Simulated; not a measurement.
# Li3BrO: the cost of one run


3 further runs of the same task are left out: 1 that didn't finish, 2 set aside as unsound or not needed.

## (1) The structure to begin with

It takes space group Pm-3m (No. 221, cubic). Conventional cell: a = 4.056 Å, b = 4.056 Å, c = 4.056 Å, α = 90.00°, β = 90.00°, γ = 90.00°. Around Li (site symmetry 4/mmm) lie 2 O at 2.03 Å and 8 Li at 2.87 Å and 4 Br at 2.87 Å. Br (site symmetry m-3m) has 12 Li at 2.87 Å as nearest neighbours. Around O (site symmetry m-3m) lie 6 Li at 2.03 Å.

As a file:

```
CELL_PARAMETERS angstrom
4.05600 0.00000 0.00000
0.00000 4.05600 0.00000
0.00000 0.00000 4.05600
ATOMIC_POSITIONS crystal
Li 0.50000 0.00000 0.00000
Li 0.00000 0.50000 0.00000
Li 0.00000 0.00000 0.50000
Br 0.50000 0.50000 0.50000
O 0.00000 0.00000 0.00000
```

The structure comes from the Crystallography Open Database.

## (2) Another functional, on a distorted cell: r2SCAN

What differs from the listed cell: strain xx, yy, zz, yz, xz, xy = -1.2, -1.2, -1.2, +0.0, +0.0, +0.0 %.

Contents of input.yaml:

```yaml
crystal:
  lattice:
    - [4.00603008, 0.0, 0.0]
    - [0.0, 4.00603008, 0.0]
    - [0.0, 0.0, 4.00603008]
  atoms:
    - { symbol: Li, position: [0.5, 0.0, 0.0] }
    - { symbol: Li, position: [0.0, 0.5, 0.0] }
    - { symbol: Li, position: [0.0, 0.0, 0.5] }
    - { symbol: Br, position: [0.5, 0.5, 0.5] }
    - { symbol: O, position: [0.0, 0.0, 0.0] }
basis:
  ecutwfc: 500
kpoints:
  mp_grid: { grid: [6, 6, 6] }
hamiltonian:
  xc: r2scan
scf:
  occupations: { method: gaussian, width: 0.02 }
output:
  forces: true
  stress: true
  eigenvalues: true
  write_density: true
  write_potential: true
  elf: true
  volumetric_format: npy
```

On the command line:

```
dft run input.yaml --threads 1 --pin off --max-ram 1331MiB --backend cpu --events-out ev --progress --plain --runs-dir out
```

Q: Estimate wall time and peak memory on 1 thread of an Arm CPU, shared host.

About 5.2 s, with a peak of 0.42 GiB.
